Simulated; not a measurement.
# Gd: spin spirals

The runs shown use PAW.

Method: DFT, LDA, PAW with the program's default frozen-core files, scalar-relativistic.

1 further run of the same task is left out (it didn't finish).

## Step 1: Starting point

The structure is trigonal, space group P-3m1 (No. 164). The conventional cell has a = 3.656 Å, b = 3.656 Å, c = 11.780 Å, α = 90.00°, β = 90.00°, γ = 120.00°. Around Gd (site symmetry -3m) lie 12 Gd at 3.60 to 3.66 Å. Gd (site symmetry -3m) has 12 Gd at 3.64 to 3.66 Å in its first shell of neighbours. Gd (site symmetry 3m) is surrounded by 12 Gd at 3.60 to 3.66 Å.

As a file:

```cif
data_structure
_symmetry_space_group_name_H-M 'P-3m1'
_symmetry_Int_Tables_number 164
_cell_length_a 3.6555
_cell_length_b 3.6555
_cell_length_c 11.7796
_cell_angle_alpha 90.000
_cell_angle_beta 90.000
_cell_angle_gamma 120.000
_cell_volume 136.32
loop_
_atom_site_label
_atom_site_type_symbol
_atom_site_symmetry_multiplicity
_atom_site_Wyckoff_symbol
_atom_site_fract_x
_atom_site_fract_y
_atom_site_fract_z
_atom_site_occupancy
Gd1 Gd 1 a 0.00000 0.00000 0.00000 1
Gd2 Gd 1 b 0.00000 0.00000 0.50000 1
Gd3 Gd 2 d 0.33333 0.66667 0.24808 1
```

The file gives the conventional cell by its symmetry; the runs use the cell typed in the input.

Atoms are numbered in the order of the input: Gd1, Gd2, Gd3, Gd4.

## Step 2: Free moments from the typed start, PAW

input.yaml

```yaml
crystal:
  lattice:
    - [3.6555206459, 0.0, 0.0]
    - [-1.827760323, 3.1657737434, 0.0]
    - [0.0, 0.0, 11.77960696]
  atoms:
    - { symbol: Gd, position: [0.0, 0.0, 0.0], spin: 7.0 }
    - { symbol: Gd, position: [0.0, 0.0, 0.5], spin: -7.0 }
    - { symbol: Gd, position: [0.3333333333, 0.6666666667, 0.24808348], spin: 7.0 }
    - { symbol: Gd, position: [0.6666666667, 0.3333333333, 0.75191652], spin: 7.0 }
magnetization:
  spin_polarized: true
kpoints:
  mp_grid: { grid: [10, 10, 3] }
scf:
  occupations: { method: fermi_dirac, width: 0.05 }
hamiltonian:
  xc: lda
  pseudopotentials: { kind: paw }
output:
  forces: true
  stress: true
  eigenvalues: true
```

Launch:

```
$ dft run input.yaml --threads 2 --pin off --max-ram 6144MiB --backend cpu --events-out ev --progress --plain --runs-dir out
```

Log (excerpt; [...] marks lines left out):

```text
[...]
Pseudopotentials: kind: paw
Pseudopotential: Gd, paw, valence charge 18, recommended cutoff 420 eV (normal)
Functional definition: SPW92
[...]
Crystal: 4 atoms, lattice volume = 136.320 Å³
Basis set: ecut = 420 eV, 2631 PW (Γ)
Bands: 60, of which v1, the nominal top of the filled ones, is band 36 counted from 1 (35 counted from 0)
Symmetry: 12 space group operations
Space group: P-3m1 (ITA 164), of the structure as read, at distance tolerance 5.1e-5 Å
Magnetic group: BNS 164.85 (UNI 1315), of the structure as read, at distance tolerance 5.1e-5 Å
k-points: 36 of 300
[...]
Starting moments: Σ|m| = 28 μB on 4 of 4 sites
[...]
SCF iter   1: F=—  HF=-36506.443042 eV  |F-HF|=—  |Δ(HF+E_count)|=         —  Δρ=2.05e-2 (↑1.40e-2 ↓2.05e-2)  dr2=4.35e-1  dr2_m=2.98e-1  M=14.245 μB ∫|m|=28.345 μB  β_m=0.30  ethr=6.01e-4  ⟨swp⟩=1.2  Hψ=19054  notcnv=0
[...]
spin=Collinear: Kerker preconditioning applied to the charge; magnetization (m = ρ↑ − ρ↓) channel mixes plain (no charge-response kernel on spin).
[...]
SCF iter  12: F=-36507.016019 eV  HF=-36507.016019 eV  |F-HF|=3.59e-8  |Δ(HF+E_count)|=   7.56e-8  Δρ=4.15e-6 (↑1.04e-6 ↓4.15e-6)  dr2=3.69e-8  dr2_m=6.52e-9  M=14.667 μB ∫|m|=29.292 μB  ethr=4.04e-11  ⟨swp⟩=9.3  Hψ=16270  notcnv=0
[...]
WARN: an SCF from antiferromagnetic starting moments (-7.00, -7.00, 7.00, 7.00 Bohr magnetons, atom by atom) was not made, by what the run has read of turns of its moments that order reads lower: the deck asks for what bars it, or types moments that do (magnetization.spin_polarized, in [...]
SCF converged after 12 iterations
Magnetization: 14.6670 μB (43.3335 up, 28.6665 down)
Absolute magnetization: 29.2924 μB (∫|ρ↑−ρ↓|, with the PAW one-centre terms)
Spin contamination: 7.2148 ħ² per cell (⟨S²⟩ above its minimum at these occupations)
Per-site moments (μB) at R_I (Å): [(7.163250985275632, 1.486961840753527), (-7.171522704562314, 1.5021005164704135), (7.160077053682693, 1.486961840753527), (7.160077053682693, 1.4869618407535272)]
Free energy (F): -36507.016019 eV
[...]
E sigma→0 (E₀):  -36506.973945 eV
Entropy (-TS):   -0.084148 eV (-21.037 meV/atom)
Fermi energy:    11.543581 eV
[...]
--- Forces (eV/Å), atoms counted from 1 ---
  atom   1  Gd    -0.00000000    -0.00000000     0.00000000
  atom   2  Gd    -0.00000000     0.00000000     0.00000000
  atom   3  Gd    -0.00000000     0.00000000     0.08930867
  atom   4  Gd     0.00000000    -0.00000000    -0.08930867
[...]
--- Stress (GPa, compression-positive) ---
       -5.040574       0.000000       0.000000
        0.000000      -5.040574      -0.000000
        0.000000      -0.000000      -5.022505
  P = ⅓ Tr σ = -5.0346 GPa (-50.346 kbar)
--- Band table (eV; the first three rows and the last of 72) ---
[...]
```

Caution: the run may have ended on a state that is not the lowest.

Run time: 30 s. Hardware: 2 threads of Arm Neoverse V1, shared host; peak memory 0.71 GiB.

In short: total moment 14.67 μB; site moments Gd1 7.16, Gd2 -7.17, Gd3 7.16, Gd4 7.16 μB; pressure -5.03 GPa; no gap.

## Step 3: Spiral at q = 0, PAW

input.yaml

```yaml
crystal:
  lattice:
    - [3.6555206459, 0.0, 0.0]
    - [-1.827760323, 3.1657737434, 0.0]
    - [0.0, 0.0, 11.77960696]
  atoms:
    - { symbol: Gd, position: [0.0, 0.0, 0.0], spin: 7.2, spin_axis: [1.0, 0.0, 0.0] }
    - { symbol: Gd, position: [0.0, 0.0, 0.5], spin: 7.2, spin_axis: [-1.0, 0.0, 0.0] }
    - { symbol: Gd, position: [0.3333333333, 0.6666666667, 0.24808348], spin: 7.2, spin_axis: [1.0, 0.0, 0.0] }
    - { symbol: Gd, position: [0.6666666667, 0.3333333333, 0.75191652], spin: 7.2, spin_axis: [1.0, 0.0, 0.0] }
magnetization:
  noncollinear: true
  spin_spiral: { q: [0.0, 0.0, 0.0] }
kpoints:
  mp_grid: { grid: [10, 10, 3] }
scf:
  occupations: { method: fermi_dirac, width: 0.05 }
hamiltonian:
  xc: lda
  pseudopotentials: { kind: paw }
output:
  eigenvalues: false
```

Launch:

```
$ dft run input.yaml --threads 2 --pin off --max-ram 6144MiB --backend cpu --events-out ev --progress --plain --runs-dir out
```

Log (excerpt; [...] marks lines left out):

```text
settings of this run that can trade accuracy for cost: output.eigenvalues: false. Do not mix this run's numbers with those of runs without the same settings; the input reference describes each key
band count auto-derived: 118, from the close of a first SCF at 88 (N_el = 72.0; filled up to band 72; 88 by the electrons, moments and atoms)
[...]
Pseudopotentials: kind: paw
Pseudopotential: Gd, paw, valence charge 18, recommended cutoff 420 eV (normal)
Functional definition: SPW92
[...]
Crystal: 4 atoms, lattice volume = 136.320 Å³
Basis set: ecut = 420 eV, 2631 PW (Γ)
Bands: 88, of which v1, the nominal top of the filled ones, is band 72 counted from 1 (71 counted from 0)
Symmetry: 12 space group operations
k-points: 36 of 300
Spin spiral: q = (0, 0, 0) of the reciprocal vectors; moments are told in the frame that turns with it, a site's in that at the site
[...]
SCF converged after 33 iterations (30 of them on 88 bands)
Magnetization: |M| = 14.6673 μB,  M = (+14.6673, +0.0001, +0.0000) μB
Absolute magnetization: 29.2926 μB (∫|m|, with the PAW one-centre terms)
  site 0: m = (+7.1634, -0.0006, +0.0000) μB, |m| = 7.1634 μB  (R = 1.49 Å)
  site 1: m = (-7.1716, -0.0000, +0.0000) μB, |m| = 7.1716 μB  (R = 1.50 Å)
  site 2: m = (+7.1601, +0.0004, +0.0000) μB, |m| = 7.1601 μB  (R = 1.49 Å)
  site 3: m = (+7.1601, +0.0004, +0.0000) μB, |m| = 7.1601 μB  (R = 1.49 Å)
Free energy (F): -36507.016020 eV
[...]
E sigma→0 (E₀):  -36506.973946 eV
Entropy (-TS):   -0.084148 eV (-21.037 meV/atom)
Fermi energy:    11.543597 eV
[...]
settings of this run that can trade accuracy for cost: output.eigenvalues: false. Do not mix this run's numbers with those of runs without the same settings; the input reference describes each key
```

Wall time 7 min (2 threads of Arm Neoverse V1, shared host); peak memory 1.4 GiB.

Result: moment of the cell in the turning frame 14.67 μB; moments (x, y, z) Gd1 (7.16, 0.00, 0.00), Gd2 (-7.17, 0.00, 0.00), Gd3 (7.16, 0.00, 0.00), Gd4 (7.16, 0.00, 0.00) μB.

## Step 4: Spiral at 0.2 of the way from Γ to M, PAW

Edit input.yaml of step 3 so:

```diff
@@ -12,5 +12,5 @@
   noncollinear: true
-  spin_spiral: { q: [0.0, 0.0, 0.0] }
+  spin_spiral: { q: [0.1, 0.0, 0.0] }
 kpoints:
-  mp_grid: { grid: [10, 10, 3] }
+  mp_grid: { grid: [10, 10, 3], shift: [0.5, 0.0, 0.0] }
 scf:
```

Launch:

```
$ dft run input.yaml --threads 2 --pin off --max-ram 6144MiB --backend cpu --events-out ev --progress --plain --runs-dir out
```

Log (excerpt; [...] marks lines left out):

```text
settings of this run that can trade accuracy for cost: output.eigenvalues: false. Do not mix this run's numbers with those of runs without the same settings; the input reference describes each key
band count auto-derived: 118, from the close of a first SCF at 88 (N_el = 72.0; filled up to band 72; 88 by the electrons, moments and atoms)
[...]
Pseudopotentials: kind: paw
Pseudopotential: Gd, paw, valence charge 18, recommended cutoff 420 eV (normal)
Functional definition: SPW92
[...]
Crystal: 4 atoms, lattice volume = 136.320 Å³
Basis set: ecut = 420 eV, 2631 PW (Γ)
Bands: 88, of which v1, the nominal top of the filled ones, is band 72 counted from 1 (71 counted from 0)
Symmetry: 2 space group operations
k-points: 85 of 300
Spin spiral: q = (0.1, 0, 0) of the reciprocal vectors; moments are told in the frame that turns with it, a site's in that at the site
[...]
SCF converged after 30 iterations (28 of them on 88 bands)
Magnetization: |M| = 14.6637 μB,  M = (+14.6637, +0.0001, +0.0000) μB
Absolute magnetization: 29.3398 μB (∫|m|, with the PAW one-centre terms)
  site 0: m = (+7.1739, +0.0001, +0.0000) μB, |m| = 7.1739 μB  (R = 1.49 Å)
  site 1: m = (-7.1747, +0.0000, +0.0000) μB, |m| = 7.1747 μB  (R = 1.50 Å)
  site 2: m = (+7.1634, +0.0016, +0.0000) μB, |m| = 7.1634 μB  (R = 1.49 Å)
  site 3: m = (+7.1634, -0.0016, +0.0000) μB, |m| = 7.1634 μB  (R = 1.49 Å)
Free energy (F): -36507.022401 eV
[...]
E sigma→0 (E₀):  -36506.982171 eV
Entropy (-TS):   -0.080461 eV (-20.115 meV/atom)
Fermi energy:    11.538887 eV
[...]
settings of this run that can trade accuracy for cost: output.eigenvalues: false. Do not mix this run's numbers with those of runs without the same settings; the input reference describes each key
```

Wall time 18 min (2 threads of Arm Neoverse V1, shared host); peak memory 2.4 GiB.

Read from it: moment of the cell in the turning frame 14.66 μB; moments (x, y, z) Gd1 (7.17, 0.00, 0.00), Gd2 (-7.17, 0.00, 0.00), Gd3 (7.16, 0.00, 0.00), Gd4 (7.16, 0.00, 0.00) μB.

## Step 5: All runs together

Free energies are per magnetic atom (4 in the cell), from each method's spiral at q = 0. Moments are those in the frame that turns with the spiral.

| run | method | energy from the method's reference (meV/magnetic atom) | total moment (μB) | largest site moment (μB) | cycles | time |
| --- | --- | --- | --- | --- | --- | --- |
| 0 of Γ–M, q = (0.000, 0.000, 0.000) | PAW | 0.0 | 14.67 | 7.17 | 33 | 7 min |
| 0.2 of Γ–M, q = (0.100, 0.000, 0.000) | PAW | -1.6 | 14.66 | 7.17 | 30 | 18 min |

## Step 6: What came out

```
                       quantity                                     value
lowest of the spirals run (PAW)  0.2 of Γ–M, the last point run, -1.6 meV
     energy at 0.2 of Γ–M (PAW)                                  -1.6 meV
```

By PAW a spiral at 0.2 of Γ–M lies 1.6 meV a magnetic atom under q = 0, a dip that this mesh may not resolve. No U acts on the open f shell, so these are results of the method and may differ from the real material's. The program flagged that another magnetic order may lie lower than the state reached here. Spin-orbit coupling is left out, though the cell holds Gd; in elements this heavy it can shift bands and gaps by tenths of an eV. The k mesh (10×10×3) wasn't tested for convergence.
